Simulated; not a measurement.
# Ca2SiSe6: one candidate of a structure search, part 2 of 3

The task: take a trial cell of Ca2SiSe6 to zero force and stress.

DFT PBE, scalar-relativistic, plane waves, PAW. Earlier steps stand in the parts before.

## 3. Relaxation on the finer mesh

input.yaml reads:

```yaml
crystal:
  lattice:
    - [0.0, 4.83678409, 4.83678409]
    - [4.83678409, 0.0, 4.83678409]
    - [4.83678409, 4.83678409, 0.0]
  atoms:
    - { symbol: Ca, position: [0.75, 0.75, 0.75] }
    - { symbol: Ca, position: [0.25, 0.25, 0.25] }
    - { symbol: Si, position: [0.5, 0.5, 0.5] }
    - { symbol: Se, position: [0.25445905, 0.25445905, 0.74554095] }
    - { symbol: Se, position: [0.74554095, 0.74554095, 0.25445905] }
    - { symbol: Se, position: [0.74554095, 0.25445905, 0.74554095] }
    - { symbol: Se, position: [0.25445905, 0.74554095, 0.25445905] }
    - { symbol: Se, position: [0.74554095, 0.25445905, 0.25445905] }
    - { symbol: Se, position: [0.25445905, 0.74554095, 0.74554095] }
basis:
  ecutwfc: 420
kpoints:
  mp_grid: { grid: [8, 8, 8] }
hamiltonian:
  xc: pbe
scf:
  occupations: { method: gaussian, width: 0.1 }
output:
  forces: true
  stress: true
  eigenvalues: true
relax:
  adjacent_minimum: "off"
  f_tol: 0.01
  max_steps: 80
  cell: { stress_tol: 0.05 }
```

The run is started by

```
dft run input.yaml --threads 1 --pin off --max-ram 2048MiB --backend cpu --events-out ev --progress --plain --runs-dir out
```

The log of the run:

```text
Warning: RAYON_NUM_THREADS=1 ignored (pool sized by the plan → 1); use --threads N
Engine: dft, aarch64-unknown-linux-gnu
Pseudopotentials: kind: paw
Pseudopotential: Ca, paw, valence charge 10, recommended cutoff 420 eV (normal), Ca.paw
Pseudopotential: Si, paw, valence charge 4, recommended cutoff 420 eV (normal), Si.paw
Pseudopotential: Se, paw, valence charge 16, recommended cutoff 420 eV (normal), Se.paw
Functional definition: PBE
  parameter kappa = 0.804
  parameter beta = 0.06672455060314922
  exchange = pbe_x(kappa = kappa, mu = beta*pi^2/3)
  correlation = pbe_c(beta = beta)
Crystal: 9 atoms, lattice volume = 226.308 Å³
Basis set: ecut = 420 eV, 4477 PW (Γ), exchange–correlation on 96×96×96 points (8 copies of the dense FFT grid, shifted against one another)
Bands: 72, of which v1, the nominal top of the filled ones, is band 60 counted from 1 (59 counted from 0)
Symmetry: 48 space group operations
Space group: Fm-3m (ITA 225), of the structure as read, at distance tolerance 6.1e-5 Å
k-points: 29 of 512
Non-local potential: Ca, projectors of the file, l = 0: 3, l = 1: 2, l = 2: 2
Non-local potential: Si, projectors of the file, l = 0: 2, l = 1: 2, l = 2: 2
Non-local potential: Se, projectors of the file, l = 0: 2, l = 1: 2, l = 2: 3, l = 3: 1
PAW form: soft (Blöchl's): semilocal exchange-correlation on the pseudo side does not see the compensation charge
PAW one-centre angular grid: Ca, 110 points (default); XC on 64 Gauss nodes
PAW one-centre angular grid: Si, 110 points (default); XC on 64 Gauss nodes
PAW one-centre angular grid: Se, 590 points (default); XC on 64 Gauss nodes
Initial density: superposition of atomic densities (neutral atoms: chi_scale 0, normalization atom), corrected by the library's trained network
Initial wavefunctions: pseudopotential atomic-orbital guess
Functional: x = pbe(κ = 0.804, μ = 0.2195149727645171), c = pbe(β = 0.06672455060314922)
SCF iter   1: F=—  HF=-37089.492452 eV  |F-HF|=—  |Δ(HF+E_count)|=         —  Δρ=2.92e-3  dr2=4.66e-2  ethr=1.77e-3  ⟨swp⟩=8.0  Hψ=9020  notcnv=0  defer=25
preconditioner: auto → Kerker (q_TF=auto, 2.455 Å⁻¹)  [metal: Δε(μ)=0.021 eV  Ē_g=8.318 eV  σ=0.100 eV  W_gap=0.12  n_scr=58 (ndim 8)  ℏωp=16.4 eV  f_vac=0.003  D(μ)=7.12/eV (n_scr^D=58)]
SCF iter   2: F=—  HF=-37089.486596 eV  |F-HF|=—  |Δ(HF+E_count)|=   5.86e-3  Δρ=1.78e-3  dr2=2.04e-2  ethr=3.88e-5  ⟨swp⟩=1.0  Hψ=2407  notcnv=0  defer=32
SCF iter   3: F=—  HF=-37089.483029 eV  |F-HF|=—  |Δ(HF+E_count)|=   3.57e-3  Δρ=5.37e-4  dr2=7.85e-4  ethr=1.70e-5  ⟨swp⟩=2.0  Hψ=2564  notcnv=0  defer=32
SCF iter   4: F=—  HF=-37089.482506 eV  |F-HF|=—  |Δ(HF+E_count)|=   5.23e-4  Δρ=2.71e-4  dr2=2.16e-4  ethr=6.54e-7  ⟨swp⟩=2.0  Hψ=3697  notcnv=0  defer=32
SCF iter   5: F=—  HF=-37089.482479 eV  |F-HF|=—  |Δ(HF+E_count)|=   2.70e-5  Δρ=8.60e-5  dr2=6.54e-5  ethr=1.80e-7  ⟨swp⟩=2.0  Hψ=2477  notcnv=0  defer=32
SCF iter   6: F=—  HF=-37089.482385 eV  |F-HF|=—  |Δ(HF+E_count)|=   9.45e-5  Δρ=2.78e-5  dr2=3.21e-6  ethr=5.45e-8  ⟨swp⟩=2.0  Hψ=2422  notcnv=0  defer=32
SCF iter   7: F=—  HF=-37089.482386 eV  |F-HF|=—  |Δ(HF+E_count)|=   1.63e-6  Δρ=7.71e-6  dr2=3.06e-7  ethr=2.67e-9  ⟨swp⟩=2.0  Hψ=2603  notcnv=0  defer=32
SCF iter   8: F=-37089.482387 eV  HF=-37089.482387 eV  |F-HF|=1.19e-9  |Δ(HF+E_count)|=   1.95e-7  Δρ=2.90e-6  dr2=4.57e-8  ethr=8.33e-11  ⟨swp⟩=9.6  Hψ=8921  notcnv=0
SCF 1 converged in 8 iterations: F = -37089.482387 eV  dr2 = 4.57e-8
relax step   1: F+E_penalty+E_count = -37089.48238656 eV  Δ(F+E_penalty+E_count) = +0.000e0 eV  max|allowed force component| = 2.604e-1 eV/Å  Δτ_max = 0.0000 Å  P = -1.261 GPa  Ω = 226.308 Å³  (8 SCF iters, dr2 threshold 1.00e-7 eV, accepted)
Crystal: 9 atoms, lattice volume = 207.078 Å³
Basis set: ecut = 420 eV, 4015 PW (Γ), exchange–correlation on 96×96×96 points (8 copies of the dense FFT grid, shifted against one another)
Initial density: handed on by an earlier stage of this run
Initial wavefunctions: those handed on with the density
iter 1 solved again at ethr=2.12e-4 eV; its pass at ethr=3.10e-3 eV (dr2=2.55e-1 eV) is discarded
SCF iter   1: F=—  HF=-37089.598276 eV  |F-HF|=—  |Δ(HF+E_count)|=         —  Δρ=6.85e-3  dr2=2.55e-1  ethr=2.12e-4  ⟨swp⟩=1.5  Hψ=9114  notcnv=0
preconditioner: auto → Kerker (q_TF=auto, 2.491 Å⁻¹)  [metal: Δε(μ)=0.006 eV  Ē_g=8.358 eV  σ=0.100 eV  W_gap=0.03  n_scr=58 (ndim 8)  ℏωp=17.1 eV  f_vac=0.000  D(μ)=9.01/eV (n_scr^D=64)]
SCF iter   2: F=—  HF=-37089.552821 eV  |F-HF|=—  |Δ(HF+E_count)|=   4.55e-2  Δρ=3.97e-3  dr2=1.07e-1  ethr=2.12e-4  ⟨swp⟩=2.4  Hψ=2451  notcnv=0  defer=1
SCF iter   3: F=—  HF=-37089.521912 eV  |F-HF|=—  |Δ(HF+E_count)|=   3.09e-2  Δρ=1.22e-3  dr2=8.05e-3  ethr=8.92e-5  ⟨swp⟩=2.3  Hψ=3001  notcnv=0  defer=3
SCF iter   4: F=—  HF=-37089.520452 eV  |F-HF|=—  |Δ(HF+E_count)|=   1.46e-3  Δρ=5.36e-4  dr2=1.02e-3  ethr=6.70e-6  ⟨swp⟩=2.0  Hψ=3827  notcnv=0  defer=3
SCF iter   5: F=—  HF=-37089.520033 eV  |F-HF|=—  |Δ(HF+E_count)|=   4.19e-4  Δρ=2.22e-4  dr2=1.43e-4  ethr=8.51e-7  ⟨swp⟩=2.0  Hψ=3823  notcnv=0  defer=3
SCF iter   6: F=—  HF=-37089.520034 eV  |F-HF|=—  |Δ(HF+E_count)|=   9.48e-7  Δρ=7.21e-5  dr2=1.57e-5  ethr=1.19e-7  ⟨swp⟩=2.0  Hψ=2702  notcnv=0  defer=3
SCF iter   7: F=—  HF=-37089.520046 eV  |F-HF|=—  |Δ(HF+E_count)|=   1.29e-5  Δρ=2.08e-5  dr2=1.22e-6  ethr=1.31e-8  ⟨swp⟩=2.0  Hψ=2720  notcnv=0  defer=3
SCF iter   8: F=-37089.520048 eV  HF=-37089.520048 eV  |F-HF|=2.22e-8  |Δ(HF+E_count)|=   1.03e-6  Δρ=5.56e-6  dr2=1.12e-7  ethr=7.50e-10  ⟨swp⟩=8.8  Hψ=7585  notcnv=0
SCF 2 converged in 8 iterations: F = -37089.520048 eV  dr2 = 1.12e-7
relax step   2: F+E_penalty+E_count = -37089.52004755 eV  Δ(F+E_penalty+E_count) = -3.766e-2 eV  max|allowed force component| = 2.079e-1 eV/Å  Δτ_max = 0.0918 Å  P = +1.426 GPa  Ω = 207.078 Å³  energy of the carried Pulay correction = +1.231e-3 eV  (8 SCF iters, dr2 threshold 9.00e-7 eV, accepted)
Crystal: 9 atoms, lattice volume = 216.304 Å³
Basis set: ecut = 420 eV, 4279 PW (Γ), exchange–correlation on 96×96×96 points (8 copies of the dense FFT grid, shifted against one another)
iter 1 solved again at ethr=4.90e-5 eV; its pass at ethr=3.10e-3 eV (dr2=5.88e-2 eV) is discarded
SCF iter   1: F=—  HF=-37089.592460 eV  |F-HF|=—  |Δ(HF+E_count)|=         —  Δρ=3.20e-3  dr2=5.91e-2  ethr=4.90e-5  ⟨swp⟩=1.8  Hψ=8704  notcnv=0
preconditioner: auto → Kerker (q_TF=auto, 2.473 Å⁻¹)  [metal: Δε(μ)=0.016 eV  Ē_g=8.533 eV  σ=0.100 eV  W_gap=0.09  n_scr=58 (ndim 8)  ℏωp=16.7 eV  f_vac=0.002  D(μ)=8.54/eV (n_scr^D=64)]
SCF iter   2: F=—  HF=-37089.581981 eV  |F-HF|=—  |Δ(HF+E_count)|=   1.05e-2  Δρ=1.91e-3  dr2=2.67e-2  ethr=4.90e-5  ⟨swp⟩=1.0  Hψ=2089  notcnv=0
SCF iter   3: F=—  HF=-37089.574146 eV  |F-HF|=—  |Δ(HF+E_count)|=   7.84e-3  Δρ=6.23e-4  dr2=2.01e-3  ethr=2.22e-5  ⟨swp⟩=2.0  Hψ=2821  notcnv=0
SCF iter   4: F=—  HF=-37089.573949 eV  |F-HF|=—  |Δ(HF+E_count)|=   1.97e-4  Δρ=2.66e-4  dr2=3.07e-4  ethr=1.68e-6  ⟨swp⟩=2.1  Hψ=3828  notcnv=0
SCF iter   5: F=—  HF=-37089.573730 eV  |F-HF|=—  |Δ(HF+E_count)|=   2.19e-4  Δρ=1.25e-4  dr2=6.25e-5  ethr=2.56e-7  ⟨swp⟩=2.0  Hψ=3844  notcnv=0
SCF iter   6: F=—  HF=-37089.573774 eV  |F-HF|=—  |Δ(HF+E_count)|=   4.37e-5  Δρ=3.83e-5  dr2=5.42e-6  ethr=5.21e-8  ⟨swp⟩=2.0  Hψ=2713  notcnv=0
SCF iter   7: F=-37089.573779 eV  HF=-37089.573779 eV  |F-HF|=3.45e-7  |Δ(HF+E_count)|=   5.16e-6  Δρ=1.35e-5  dr2=6.17e-7  ethr=7.50e-10  ⟨swp⟩=10.0  Hψ=10216  notcnv=0
SCF 3 converged in 7 iterations: F = -37089.573779 eV  dr2 = 6.17e-7
relax step   3: F+E_penalty+E_count = -37089.57377947 eV  Δ(F+E_penalty+E_count) = -5.373e-2 eV  max|allowed force component| = 3.290e-2 eV/Å  Δτ_max = 0.0434 Å  P = -0.172 GPa  Ω = 216.304 Å³  energy of the carried Pulay correction = +6.273e-4 eV  (7 SCF iters, dr2 threshold 9.00e-7 eV, accepted)
Crystal: 9 atoms, lattice volume = 215.156 Å³
iter 1 solved again at ethr=8.23e-7 eV; its pass at ethr=3.10e-3 eV (dr2=9.88e-4 eV) is discarded
SCF iter   1: F=—  HF=-37089.575512 eV  |F-HF|=—  |Δ(HF+E_count)|=         —  Δρ=4.40e-4  dr2=9.79e-4  ethr=8.23e-7  ⟨swp⟩=2.0  Hψ=8564  notcnv=0
preconditioner: auto → Kerker (q_TF=auto, 2.475 Å⁻¹)  [metal: Δε(μ)=0.006 eV  Ē_g=8.430 eV  σ=0.100 eV  W_gap=0.03  n_scr=58 (ndim 8)  ℏωp=16.8 eV  f_vac=0.001  D(μ)=8.67/eV (n_scr^D=64)]
SCF iter   2: F=—  HF=-37089.575334 eV  |F-HF|=—  |Δ(HF+E_count)|=   1.77e-4  Δρ=2.60e-4  dr2=4.43e-4  ethr=8.15e-7  ⟨swp⟩=1.0  Hψ=2088  notcnv=0
SCF iter   3: F=—  HF=-37089.575213 eV  |F-HF|=—  |Δ(HF+E_count)|=   1.21e-4  Δρ=8.16e-5  dr2=2.83e-5  ethr=3.69e-7  ⟨swp⟩=2.0  Hψ=2596  notcnv=0
SCF iter   4: F=—  HF=-37089.575113 eV  |F-HF|=—  |Δ(HF+E_count)|=   1.00e-4  Δρ=3.01e-5  dr2=4.52e-6  ethr=2.36e-8  ⟨swp⟩=2.2  Hψ=3680  notcnv=0
SCF iter   5: F=—  HF=-37089.575112 eV  |F-HF|=—  |Δ(HF+E_count)|=   1.18e-6  Δρ=1.47e-5  dr2=1.07e-6  ethr=3.76e-9  ⟨swp⟩=2.0  Hψ=3831  notcnv=0
SCF iter   6: F=—  HF=-37089.575112 eV  |F-HF|=—  |Δ(HF+E_count)|=   3.85e-7  Δρ=5.60e-6  dr2=9.74e-8  ethr=8.94e-10  ⟨swp⟩=2.1  Hψ=2821  notcnv=0
SCF iter   7: F=-37089.575112 eV  HF=-37089.575112 eV  |F-HF|=6.40e-9  |Δ(HF+E_count)|=   8.68e-8  Δρ=1.68e-6  dr2=9.60e-9  ethr=6.14e-11  ⟨swp⟩=7.1  Hψ=7804  notcnv=0
the search or the solves at the SCF's close seem to have found levels that the self-consistency loop had missed (the run counts 1). By its estimate they hold under 1e-12 electrons; where the run keeps them, the occupations were computed again with them
SCF 4 converged in 7 iterations: F = -37089.575112 eV  dr2 = 9.60e-9
relax step   4: F+E_penalty+E_count = -37089.57511206 eV  Δ(F+E_penalty+E_count) = -1.333e-3 eV  max|allowed force component| = 3.505e-3 eV/Å  Δτ_max = 0.0063 Å  P = -0.026 GPa  Ω = 215.156 Å³  energy of the carried Pulay correction = +7.011e-4 eV  (7 SCF iters, dr2 threshold 7.37e-8 eV, accepted)
Basis set: ecut = 420 eV, 4279 PW (Γ), exchange–correlation on 90×90×90 points (8 copies of the dense FFT grid, shifted against one another)
Initial wavefunctions: pseudopotential atomic-orbital guess (no wavefunctions were taken with the density)
iter 1 solved again at ethr=4.41e-7 eV; its pass at ethr=3.10e-3 eV (dr2=5.29e-4 eV) is discarded
SCF iter   1: F=—  HF=-37089.574531 eV  |F-HF|=—  |Δ(HF+E_count)|=         —  Δρ=3.49e-5  dr2=3.51e-7  ethr=4.41e-7  ⟨swp⟩=3.0  Hψ=13679  notcnv=0
eigensolver tolerance schedule: the retry pair's looser diagonalisation over-reported the residual by 1506.55 of it (diagonalisation noise at 0.27 of the residual, at the tolerance the schedule requests for it); recorded, not acted on — ethr = c·dr2/N_el stays at c = 1.0e-1
preconditioner: auto → Kerker (q_TF=auto, 2.475 Å⁻¹)  [metal: Δε(μ)=0.003 eV  Ē_g=8.444 eV  σ=0.100 eV  W_gap=0.02  n_scr=58 (ndim 8)  ℏωp=16.8 eV  f_vac=0.002  D(μ)=8.67/eV (n_scr^D=64)]
SCF iter   2: F=—  HF=-37089.574431 eV  |F-HF|=—  |Δ(HF+E_count)|=   9.95e-5  Δρ=1.91e-5  dr2=1.50e-7  ethr=2.92e-10  ⟨swp⟩=2.7  Hψ=3903  notcnv=0
SCF iter   3: F=—  HF=-37089.574432 eV  |F-HF|=—  |Δ(HF+E_count)|=   1.91e-7  Δρ=6.65e-6  dr2=2.43e-8  ethr=1.25e-10  ⟨swp⟩=2.6  Hψ=2881  notcnv=0
SCF iter   4: F=—  HF=-37089.574432 eV  |F-HF|=—  |Δ(HF+E_count)|=   2.01e-8  Δρ=8.25e-7  dr2=1.47e-9  ethr=2.03e-11  ⟨swp⟩=2.0  Hψ=2957  notcnv=0
SCF iter   5: F=—  HF=-37089.574432 eV  |F-HF|=—  |Δ(HF+E_count)|=  2.62e-10  Δρ=2.13e-7  dr2=2.44e-10  ethr=1.22e-12  ⟨swp⟩=2.3  Hψ=3707  notcnv=0
SCF iter   6: F=-37089.574432 eV  HF=-37089.574432 eV  |F-HF|=7.28e-12  |Δ(HF+E_count)|=  9.46e-11  Δρ=8.19e-8  dr2=4.18e-11  ethr=1.00e-12  ⟨swp⟩=6.5  Hψ=7299  notcnv=0
SCF 5 converged in 6 iterations: F = -37089.574432 eV  dr2 = 4.18e-11
relax step   5: F+E_penalty+E_count = -37089.57443166 eV  Δ(F+E_penalty+E_count) = +6.804e-4 eV  max|allowed force component| = 3.451e-3 eV/Å  Δτ_max = 0.0000 Å  P = -0.026 GPa  Ω = 215.156 Å³  stress off target by 2.63e-2 GPa  SCF on the basis re-selected at this cell (its energy is not comparable with the rows above)  (6 SCF iters)
basis re-selected at this cell: Δ(F+E_penalty+E_count) = +6.804e-4 eV, ΔP = -0.001 GPa vs the last step (what re-selecting the basis moved, of the pressure what is left beyond the Pulay correction that the steps carried, after the strain that the cell walked since its last selection, with what the two solves' SCF thresholds leave and, on support functions, any second-order correction that the steps lacked; it is no measure of the basis error at this ecutwfc). The dense FFT grid was sized anew with the basis: this SCF ran on 45×45×45 points, the steps before it on 48×48×48, so part of this shift can come from that change (see relax.cell in the input reference). This SCF's stress stands 2.63e-2 GPa from its target on what of the cell is left free (relax.cell.stress_tol is 5.00e-2 GPa) and its largest allowed force component is 3.45e-3 eV/Å (relax.f_tol is 1.00e-2 eV/Å): within both
SCF converged after 6 iterations
Free energy (F): -37089.574432 eV
Harris-Foulkes:  -37089.574432 eV  (|F-HF|=7.28e-12)
Internal energy: -37089.531106 eV  (E = F + TS)
E sigma→0 (E₀):  -37089.552769 eV
Entropy (-TS):   -0.043326 eV (-4.814 meV/atom)
Fermi energy:    8.186084 eV
--- Per-component energies (eV) ---
  E_band       = -2515.556317
  E_kinetic    = 1306.688802
  E_local      = -15889.873193  (includes V_loc(G=0)·N_el)
  E_nonlocal   = -3422.859659
  E_hartree    = 7644.147265
  E_xc         = -955.679258
  E_vxc        = -979.279650  (∫ρ·V_xc dr)
  E_paw        = -13696.973919  (= ΣΔE_a)
  E_vpaw       = 1181.476433  (= ΣTr[D̂ρ^β])
  E_aug_tail   = -0.003594  (compensation charges beyond the density's cutoff)
  E_ewald      = -12074.977550
  E_smearing   = -0.043326  (= −TS)
  E_closure    = 0.000000  (closes the sum)
  Σ components = -37089.574432   (vs F -37089.574432, Δ=0.00e0)
--- Forces (eV/Å), atoms counted from 1 ---
  atom   1  Ca     0.00000000     0.00000000     0.00000000
  atom   2  Ca    -0.00000000    -0.00000000    -0.00000000
  atom   3  Si     0.00000000    -0.00000000     0.00000000
  atom   4  Se     0.00000000     0.00000000     0.00345099
  atom   5  Se    -0.00000000    -0.00000000    -0.00345099
  atom   6  Se    -0.00000000    -0.00345099    -0.00000000
  atom   7  Se     0.00000000     0.00345099     0.00000000
  atom   8  Se     0.00345099     0.00000000    -0.00000000
  atom   9  Se    -0.00345099    -0.00000000     0.00000000
  max |Σ_I F_I| component: 1.17e-17 eV/Å
--- Stress (GPa, compression-positive) ---
       -0.026259       0.000000       0.000000
       -0.000000      -0.026259       0.000000
       -0.000000       0.000000      -0.026259
  P = ⅓ Tr σ = -0.0263 GPa (-0.263 kbar)
--- Band table (eV; the first three rows and the last of 29) ---
  k-point 0: bands = ["-39.0170", "-39.0153", "-39.0153", "-39.0153", "-39.0144", "-39.0144", "-39.0014", "-39.0014", "-39.0014", "-38.9994", "-38.9994", "-38.9994", "-38.9987", "-38.9987", "-38.9987", "-38.9967", "-38.9967", "-38.9967", "-38.9697", "-38.9689", "-38.9689", "-38.9689", "-38.9685", "-38.9685", "-38.9669", "-38.9669", "-38.9660", "-38.9660", "-38.9660", "-38.9646", "-33.1680", "-33.1671", "-14.1403", "-14.1403", "-14.1403", "-14.1326", "-14.1326", "-14.1326", "-6.1371", "-4.2147", "-4.2147", "-4.2147", "-3.3327", "-3.3327", "0.1230", "3.3940", "3.3940", "3.3940", "4.1015", "4.1015", "4.1015", "7.3995", "7.3995", "7.3995", "8.1233", "8.1233", "8.1233", "8.2298", "8.2298", "8.5623", "9.2052", "9.2052", "9.2052", "10.3158", "10.7573", "10.7573", "11.2079", "11.2079", "11.2079", "11.4677", "11.8168", "11.8168"]
  k-point 1: bands = ["-39.0170", "-39.0153", "-39.0152", "-39.0152", "-39.0144", "-39.0144", "-39.0013", "-39.0013", "-39.0013", "-38.9994", "-38.9993", "-38.9993", "-38.9987", "-38.9987", "-38.9986", "-38.9967", "-38.9967", "-38.9967", "-38.9696", "-38.9689", "-38.9688", "-38.9688", "-38.9685", "-38.9685", "-38.9668", "-38.9668", "-38.9660", "-38.9660", "-38.9660", "-38.9646", "-33.1679", "-33.1671", "-14.1402", "-14.1401", "-14.1401", "-14.1332", "-14.1330", "-14.1330", "-6.0950", "-4.3045", "-4.1907", "-4.1907", "-3.3714", "-3.3714", "0.2495", "3.3101", "3.5169", "3.5169", "4.1220", "4.1707", "4.1707", "7.1682", "7.1682", "7.4518", "7.6555", "7.8798", "7.8798", "8.2472", "8.2472", "8.8016", "8.9987", "8.9987", "9.1107", "10.4963", "10.9027", "10.9027", "11.2930", "11.4027", "11.4027", "11.7893", "11.8918", "11.9615"]
  k-point 2: bands = ["-39.0168", "-39.0155", "-39.0151", "-39.0151", "-39.0145", "-39.0145", "-39.0011", "-39.0010", "-39.0010", "-38.9997", "-38.9994", "-38.9994", "-38.9987", "-38.9987", "-38.9984", "-38.9970", "-38.9970", "-38.9969", "-38.9695", "-38.9690", "-38.9688", "-38.9688", "-38.9685", "-38.9685", "-38.9668", "-38.9668", "-38.9661", "-38.9661", "-38.9658", "-38.9648", "-33.1678", "-33.1672", "-14.1399", "-14.1394", "-14.1394", "-14.1346", "-14.1339", "-14.1339", "-5.9776", "-4.5285", "-4.1224", "-4.1224", "-3.4742", "-3.4742", "0.5626", "3.1094", "3.8619", "3.8619", "4.2168", "4.3727", "4.3727", "6.6143", "6.6143", "6.7691", "7.3131", "7.3131", "7.6052", "8.2075", "8.2075", "8.7117", "8.7117", "8.8593", "9.3108", "10.9355", "11.1196", "11.1196", "11.5320", "11.9562", "11.9562", "11.9901", "11.9901", "12.0306"]
  k-point 28: bands = ["-39.0161", "-39.0157", "-39.0152", "-39.0152", "-39.0147", "-39.0146", "-39.0007", "-39.0007", "-38.9990", "-38.9990", "-38.9990", "-38.9990", "-38.9990", "-38.9990", "-38.9990", "-38.9990", "-38.9973", "-38.9973", "-38.9692", "-38.9691", "-38.9689", "-38.9689", "-38.9686", "-38.9686", "-38.9666", "-38.9666", "-38.9661", "-38.9661", "-38.9656", "-38.9655", "-33.1676", "-33.1676", "-14.1446", "-14.1444", "-14.1371", "-14.1371", "-14.1306", "-14.1306", "-5.6088", "-4.6391", "-4.3245", "-4.3245", "-3.6591", "-3.5384", "1.5509", "3.7340", "4.0971", "4.0971", "4.3122", "4.3122", "5.8888", "5.9513", "6.0313", "6.0313", "6.1810", "6.3626", "6.9192", "6.9192", "7.4508", "7.9375", "8.0564", "8.0564", "11.1423", "11.9900", "11.9900", "12.0121", "12.0678", "12.1689", "12.4105", "12.4105", "12.9807", "12.9823"]
--- Relaxed structure (4 steps of the walk, 4 accepted, 1 SCFs on fresh bases) ---
  F+E_penalty+E_count = -37089.57443166 eV   max|allowed force component| = 3.451e-3 eV/Å   (the final SCF, on the basis selected at the relaxed cell)
  cell:  # Å, volume = 215.1558 Å³
    - [6.3214458726362224e-34, 4.755991297908524, 4.755991297908524]
    - [4.755991297908524, 3.6941447795241696e-34, 4.755991297908524]
    - [4.755991297908524, 4.755991297908524, 1.098689594593112e-34]
  atoms:
    - { symbol: Ca, position: [0.7500000000000001, 0.7500000000000001, 0.7500000000000001] }
    - { symbol: Ca, position: [0.25, 0.25, 0.25] }
    - { symbol: Si, position: [0.5, 0.5, 0.5] }
    - { symbol: Se, position: [0.24881220295449846, 0.24881220295449846, 0.7511877970455015] }
    - { symbol: Se, position: [0.7511877970455016, 0.7511877970455016, 0.24881220295449835] }
    - { symbol: Se, position: [0.7511877970455016, 0.24881220295449835, 0.7511877970455016] }
    - { symbol: Se, position: [0.24881220295449846, 0.7511877970455015, 0.24881220295449846] }
    - { symbol: Se, position: [0.7511877970455015, 0.24881220295449846, 0.24881220295449846] }
    - { symbol: Se, position: [0.24881220295449835, 0.7511877970455016, 0.7511877970455016] }
```

Run time: 4.8 min. Hardware: 1 thread of Arm Neoverse N1, shared host; peak memory 0.75 GiB.

The steps of the relaxation:

```
step  E - E(step 1) (eV/cell)  largest force component (eV/Å)  pressure (GPa)  volume (Å³)
   1                   0.0000                          0.2604           -1.26       226.31
   2                  -0.0377                          0.2079            1.43       207.08
   3                  -0.0914                          0.0329           -0.17       216.30
   4                  -0.0927                          0.0035           -0.03       215.16
   5                  -0.0920                          0.0035           -0.03       215.16
```

Step 1 is the start. Step 5 repeats the geometry before it on a plane-wave basis chosen anew for that cell, so its energy need not be comparable with the rows above.

Lengths and angles in the start's conventional setting:

|  | before | after | change |
| --- | --- | --- | --- |
| a (Å) | 9.674 | 9.512 | -1.7 % |
| b (Å) | 9.674 | 9.512 | -1.7 % |
| c (Å) | 9.674 | 9.512 | -1.7 % |
| volume (Å³/atom) | 25.15 | 23.91 | -4.9 % |
| shortest distance (Å) | 2.375 | 2.389 | +0.6 % |
| space group (0.01 Å) | Fm-3m | Fm-3m | same |

Forces and stress were held to the start's 48 operations: a distortion of lower symmetry was not tested.

(Continued in part 3 of 3.)
